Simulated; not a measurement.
# ThP: pressure against volume

Aim: scale the cell of ThP up and down at fixed shape and fractional positions, and get the equilibrium volume and bulk modulus with LAPW, PAW and all-electron datasets made for the crystal.

Method: DFT PBE, scalar-relativistic.

### Step 1. The structure to begin with

The structure is cubic, space group Fm-3m (No. 225). Conventional cell: a = 5.827 Å, b = 5.827 Å, c = 5.827 Å, α = 90.00°, β = 90.00°, γ = 90.00°. Th (site symmetry m-3m) has 6 P at 2.91 Å as nearest neighbours. P (site symmetry m-3m) is surrounded by 6 Th at 2.91 Å.

Structure file:

```cif
data_structure
_symmetry_space_group_name_H-M 'Fm-3m'
_symmetry_Int_Tables_number 225
_cell_length_a 5.8270
_cell_length_b 5.8270
_cell_length_c 5.8270
_cell_angle_alpha 90.000
_cell_angle_beta 90.000
_cell_angle_gamma 90.000
_cell_volume 197.85
loop_
_atom_site_label
_atom_site_type_symbol
_atom_site_symmetry_multiplicity
_atom_site_Wyckoff_symbol
_atom_site_fract_x
_atom_site_fract_y
_atom_site_fract_z
_atom_site_occupancy
Th1 Th 4 a 0.00000 0.00000 0.00000 1
P1 P 4 b 0.50000 0.00000 0.00000 1
```

The file gives the conventional cell by its symmetry; the runs use the cell typed in the input.

The cell is a deposited one (Crystallography Open Database entry 2300553); the temperature and pressure of the measurement aren't taken into account, and nothing was relaxed.

Atoms are numbered in the order of the input: Th1, P2.

### Step 2. Volume × 0.95, LAPW

input.yaml

```yaml
crystal:
  lattice:
    - [0.0, 2.8641091024, 2.8641091024]
    - [2.8641091024, 0.0, 2.8641091024]
    - [2.8641091024, 2.8641091024, 0.0]
  atoms:
    - { symbol: Th, position: [0.0, 0.0, 0.0] }
    - { symbol: P, position: [0.5, 0.5, 0.5] }
kpoints:
  mp_grid: { grid: [12, 12, 12] }
scf:
  occupations: { method: fermi_dirac, width: 0.03 }
hamiltonian:
  xc: pbe
  pseudopotentials: { kind: all_electron, lapw: { basis_error: 0.00025 } }
output:
  forces: true
  stress: true
  eigenvalues: true
```

Launch:

```console
dft run input.yaml --threads 1 --pin off --max-ram 2048MiB --backend cpu --events-out ev --progress --plain --runs-dir out
```

Output (excerpt; [...] marks lines left out):

```text
LAPW: plane waves up to 7.253 Å⁻¹, error target 2.5e-4 eV per atom; small_component_spin mean_spin; P in spheres of 1.279 Å, 13 of its electrons in bands, Dirac shells []; Th in spheres of 1.585 Å, 30 of its electrons in bands, Dirac shells []
[...]
Pseudopotentials: kind: all_electron
Pseudopotential: Th, LAPW, valence charge 30, Koelling and Harmon's equation, gaussian nucleus
Pseudopotential: P, LAPW, valence charge 13, Koelling and Harmon's equation, gaussian nucleus
Functional definition: PBE
[...]
Crystal: 2 atoms, lattice volume = 46.989 Å³
Basis set: ecut = 200.42045511727915 eV, 307 PW (Γ), exchange–correlation at level 2
Bands: 26, of which v1, the nominal top of the filled ones, is band 22 counted from 1 (21 counted from 0)
Symmetry: 48 space group operations
Space group: Fm-3m (ITA 225), of the structure as read, at distance tolerance 3.6e-5 Å
k-points: 72 of 1728
[...]
SCF iter   1: F=—  HF=-728615.073195 eV  |F-HF|=—  |Δ(HF+E_count)|=         —  Δρ=3.03e-2  dr2=8.79e-1  ethr=2.04e-3  ⟨swp⟩=2.0  Hψ=12303  notcnv=0
[...]
the basis was enlarged: its passes take 1.1 MiB over the memory plan, 1 of 1 planned eigensolver slots
[...]
SCF iter  10: F=-728614.842092 eV  HF=-728614.842092 eV  |F-HF|=2.00e-8  |Δ(HF+E_count)|=   1.46e-8  Δρ=4.76e-6  dr2=2.13e-8  ethr=4.52e-10  ⟨swp⟩=2.0  Hψ=5670  notcnv=0
[...]
SCF converged after 10 iterations
Free energy (F): -728614.842092 eV
[...]
E sigma→0 (E₀):  -728614.840624 eV
Entropy (-TS):   -0.002936 eV (-1.468 meV/atom)
Fermi energy:    18.034986 eV
[...]
--- Forces (eV/Å), atoms counted from 1 ---
  atom   1  Th    -0.00000000     0.00000000    -0.00000000
  atom   2  P      0.00000000    -0.00000000    -0.00000000
[...]
--- Stress (GPa, compression-positive) ---
        8.649788       0.000000       0.000000
        0.000000       8.649788       0.000000
        0.000000       0.000000       8.649788
  P = ⅓ Tr σ = 8.6498 GPa (86.498 kbar)
--- Band table (eV; the first three rows and the last of 72) ---
  k-point 0: bands = ["-257.2834", "-165.0764", "-165.0764", "-165.0764", "-149.6072", "-100.0748", "-100.0748", "-100.0748", "-65.6833", "-65.6833", "-65.6833", "-65.6811", "-65.6811", "-21.2862", "1.0121", "1.0121", "1.0121", "6.8325", "16.3477", "16.3477", "16.3477", "18.1775", [...]
[...]
```

It took 13 s on 1 thread of Intel Xeon Platinum 8488C (Sapphire Rapids), shared host; peak memory 0.41 GiB.

Read from it: pressure 8.65 GPa; no gap.

### Step 3. Volume × 0.95, PAW

input.yaml, as its differences from that of step 2:

```diff
@@ -14,3 +14,3 @@
   xc: pbe
-  pseudopotentials: { kind: all_electron, lapw: { basis_error: 0.00025 } }
+  pseudopotentials: { kind: paw }
 output:
@@ -19 +19,2 @@
   eigenvalues: true
+  efg: { contact_densities: true }
```

Launch:

```console
dft run input.yaml --threads 1 --pin off --max-ram 2048MiB --backend cpu --events-out ev --progress --plain --runs-dir out
```

Output (excerpt; [...] marks lines left out):

```text
Th: output.efg is read without spin–orbit coupling, which moves field gradients at and beside such atoms by some per cent and up to a factor of two; PAW files take it under magnetization.noncollinear and magnetization.spin_orbit
[...]
Pseudopotentials: kind: paw
Pseudopotential: Th, paw, valence charge 12, recommended cutoff 420 eV (normal)
Pseudopotential: P, paw, valence charge 5, recommended cutoff 420 eV (normal)
[... 1 set-up line as earlier in the session ...]
[...]
Crystal: 2 atoms, lattice volume = 46.989 Å³
Basis set: ecut = 420 eV, 941 PW (Γ), exchange–correlation on 60×60×60 points (8 copies of the dense FFT grid, shifted against one another)
Bands: 13, of which v1, the nominal top of the filled ones, is band 9 counted from 1 (8 counted from 0)
[... 2 set-up lines as earlier in the session ...]
k-points: 72 of 1728
[...]
--- Forces (eV/Å), atoms counted from 1 ---
  atom   1  Th    -0.00000000     0.00000000    -0.00000000
  atom   2  P      0.00000000    -0.00000000    -0.00000000
[...]
--- Stress (GPa, compression-positive) ---
        8.602920      -0.000000       0.000000
       -0.000000       8.602920       0.000000
        0.000000       0.000000       8.602920
  P = ⅓ Tr σ = 8.6029 GPa (86.029 kbar)
--- PAW observables at the nuclei: V_zz in 10²¹ V/m², potentials from the cell's mean, atoms counted from 1 ---
  atom   1  Th V_zz =    -0.000000   η = 0.0000   by run symmetry: forbidden
            electrostatic potential = -20419.698973 V   contact ρ = 31074679.232873 e/Å³
  atom   2  P  V_zz =    -0.000000   η = 0.0000   by run symmetry: forbidden
            electrostatic potential = -1504.387355 V   contact ρ = 16019.456476 e/Å³
--- Band table (eV; the first three rows and the last of 72) ---
  k-point 0: bands = ["-25.3938", "-3.0925", "-3.0925", "-3.0925", "2.7322", "12.2460", "12.2460", "12.2460", "14.0760", "14.0760", "14.0760", "15.2429", "15.2841"]
[...]
```

Run time: 4.1 s. Hardware: 1 thread of Intel Xeon Platinum 8488C (Sapphire Rapids), shared host; peak memory 0.5 GiB.

This run gives: pressure 8.60 GPa; no gap.

### Step 4. Volume × 0.95, crystal datasets

input.yaml, as its differences from that of step 3:

```diff
@@ -14,3 +14,3 @@
   xc: pbe
-  pseudopotentials: { kind: paw }
+  pseudopotentials: { kind: all_electron, datasets: crystal }
 output:
```

Launch:

```console
dft run input.yaml --threads 1 --pin off --max-ram 2048MiB --backend cpu --events-out ev --progress --plain --runs-dir out
```

Output (excerpt; [...] marks lines left out):

```text
[...]
Th: output.efg is read without spin–orbit coupling, which moves field gradients at and beside such atoms by some per cent and up to a factor of two; PAW files take it under magnetization.noncollinear and magnetization.spin_orbit
[...]
[... 1 set-up line as earlier in the session ...]
Pseudopotential: Th, paw, valence charge 12, recommended cutoff 280 eV (normal), Koelling and Harmon's equation, gaussian nucleus
Pseudopotential: P, paw, valence charge 5, recommended cutoff 280 eV (normal), Koelling and Harmon's equation, gaussian nucleus
[... 1 set-up line as earlier in the session ...]
[...]
Crystal: 2 atoms, lattice volume = 46.989 Å³
Basis set: ecut = 280 eV, 531 PW (Γ), exchange–correlation on 48×48×48 points (8 copies of the dense FFT grid, shifted against one another)
Bands: 13, of which v1, the nominal top of the filled ones, is band 9 counted from 1 (8 counted from 0)
[... 1 set-up line as earlier in the session ...]
[...]
--- Forces (eV/Å), atoms counted from 1 ---
  atom   1  Th    -0.00000000    -0.00000000    -0.00000000
  atom   2  P      0.00000000    -0.00000000    -0.00000000
[...]
--- Stress (GPa, compression-positive) ---
        8.650105      -0.000000      -0.000000
       -0.000000       8.650105       0.000000
       -0.000000       0.000000       8.650105
  P = ⅓ Tr σ = 8.6501 GPa (86.501 kbar)
--- PAW observables at the nuclei: V_zz in 10²¹ V/m², potentials from the cell's mean, atoms counted from 1 ---
  atom   1  Th V_zz =    +0.000000   η = 0.0000   by run symmetry: forbidden
            electrostatic potential = -20419.814272 V   contact ρ = 31047140.349118 e/Å³
  atom   2  P  V_zz =    +0.000000   η = 0.0000   by run symmetry: forbidden
            electrostatic potential = -1504.098151 V   contact ρ = 16032.409878 e/Å³
--- Band table (eV; the first three rows and the last of 72) ---
  k-point 0: bands = ["-21.2863", "1.0120", "1.0120", "1.0120", "6.8325", "16.3477", "16.3477", "16.3477", "18.1775", "18.1775", "18.1775", "19.3493"]
[...]
```

Run time: 9.3 s. Hardware: 1 thread of Intel Xeon Platinum 8488C (Sapphire Rapids), shared host; peak memory 0.56 GiB.

Result: pressure 8.65 GPa; no gap.

### Step 5. Volume × 0.975, LAPW

input.yaml

```yaml
crystal:
  lattice:
    - [0.0, 2.8890156492, 2.8890156492]
    - [2.8890156492, 0.0, 2.8890156492]
    - [2.8890156492, 2.8890156492, 0.0]
  atoms:
    - { symbol: Th, position: [0.0, 0.0, 0.0] }
    - { symbol: P, position: [0.5, 0.5, 0.5] }
kpoints:
  mp_grid: { grid: [12, 12, 12] }
scf:
  occupations: { method: fermi_dirac, width: 0.03 }
hamiltonian:
  xc: pbe
  pseudopotentials: { kind: all_electron, lapw: { basis_error: 0.00025 } }
output:
  forces: true
  stress: true
  eigenvalues: true
```

Launch:

```console
dft run input.yaml --threads 1 --pin off --max-ram 2048MiB --backend cpu --events-out ev --progress --plain --runs-dir out
```

Output (excerpt; [...] marks lines left out):

```text
LAPW: plane waves up to 7.178 Å⁻¹, error target 2.5e-4 eV per atom; small_component_spin mean_spin; P in spheres of 1.291 Å, 13 of its electrons in bands, Dirac shells []; Th in spheres of 1.598 Å, 30 of its electrons in bands, Dirac shells []
[...]
[... 4 set-up lines as earlier in the session ...]
[...]
Crystal: 2 atoms, lattice volume = 48.226 Å³
Basis set: ecut = 196.31186164590912 eV, 307 PW (Γ), exchange–correlation at level 2
Bands: 26, of which v1, the nominal top of the filled ones, is band 22 counted from 1 (21 counted from 0)
[... 2 set-up lines as earlier in the session ...]
k-points: 72 of 1728
[...]
the basis was enlarged: its passes take 1.1 MiB over the memory plan, 1 of 1 planned eigensolver slots
[...]
SCF iter  10: F=-728614.894471 eV  HF=-728614.894471 eV  |F-HF|=2.72e-8  |Δ(HF+E_count)|=   2.13e-8  Δρ=5.30e-6  dr2=2.81e-8  ethr=5.57e-10  ⟨swp⟩=2.0  Hψ=5670  notcnv=0
[...]
SCF converged after 10 iterations
Free energy (F): -728614.894471 eV
[...]
E sigma→0 (E₀):  -728614.892951 eV
Entropy (-TS):   -0.003041 eV (-1.520 meV/atom)
Fermi energy:    17.559114 eV
[...]
--- Forces (eV/Å), atoms counted from 1 ---
  atom   1  Th    -0.00000000     0.00000000     0.00000000
  atom   2  P      0.00000000    -0.00000000    -0.00000000
[...]
--- Stress (GPa, compression-positive) ---
        5.004181       0.000000       0.000000
        0.000000       5.004181      -0.000000
        0.000000      -0.000000       5.004181
  P = ⅓ Tr σ = 5.0042 GPa (50.042 kbar)
--- Band table (eV; the first three rows and the last of 72) ---
[... band rows left out ...]
[...]
```

Wall time 13 s (1 thread of Intel Xeon Platinum 8488C (Sapphire Rapids), shared host); peak memory 0.44 GiB.

This run gives: pressure 5.00 GPa; no gap.

### Step 6. Volume × 0.975, PAW

input.yaml, as its differences from that of step 5:

```diff
@@ -14,3 +14,3 @@
   xc: pbe
-  pseudopotentials: { kind: all_electron, lapw: { basis_error: 0.00025 } }
+  pseudopotentials: { kind: paw }
 output:
@@ -19 +19,6 @@
   eigenvalues: true
+  efg: { contact_densities: true }
+  write_density: true
+  write_potential: true
+  elf: true
+  volumetric_format: npy
```

Launch:

```console
dft run input.yaml --threads 1 --pin off --max-ram 2048MiB --backend cpu --events-out ev --progress --plain --runs-dir out
```

Output (excerpt; [...] marks lines left out):

```text
Th: output.efg is read without spin–orbit coupling, which moves field gradients at and beside such atoms by some per cent and up to a factor of two; PAW files take it under magnetization.noncollinear and magnetization.spin_orbit
[...]
[... 4 set-up lines as earlier in the session ...]
[...]
Crystal: 2 atoms, lattice volume = 48.226 Å³
Basis set: ecut = 420 eV, 941 PW (Γ), exchange–correlation on 60×60×60 points (8 copies of the dense FFT grid, shifted against one another)
Bands: 13, of which v1, the nominal top of the filled ones, is band 9 counted from 1 (8 counted from 0)
[... 2 set-up lines as earlier in the session ...]
k-points: 72 of 1728
[...]
--- Forces (eV/Å), atoms counted from 1 ---
  atom   1  Th    -0.00000000    -0.00000000     0.00000000
  atom   2  P      0.00000000    -0.00000000    -0.00000000
[...]
--- Stress (GPa, compression-positive) ---
        4.957293       0.000000       0.000000
        0.000000       4.957293      -0.000000
       -0.000000       0.000000       4.957293
  P = ⅓ Tr σ = 4.9573 GPa (49.573 kbar)
--- PAW observables at the nuclei: V_zz in 10²¹ V/m², potentials from the cell's mean, atoms counted from 1 ---
  atom   1  Th V_zz =    +0.000000   η = 0.0000   by run symmetry: forbidden
            electrostatic potential = -20419.029793 V   contact ρ = 31074671.930766 e/Å³
  atom   2  P  V_zz =    +0.000000   η = 0.0000   by run symmetry: forbidden
            electrostatic potential = -1503.797452 V   contact ρ = 16019.449294 e/Å³
--- Band table (eV; the first three rows and the last of 72) ---
  k-point 0: bands = ["-25.8868", "-3.5829", "-3.5829", "-3.5829", "2.4096", "11.8670", "11.8670", "11.8670", "13.7064", "13.7064", "13.7064", "14.8255", "14.8707"]
[...]
```

It took 4.6 s on 1 thread of Intel Xeon Platinum 8488C (Sapphire Rapids), shared host; peak memory 0.49 GiB.

This run gives: pressure 4.96 GPa; no gap.

(Continued in part 2 of 2.)
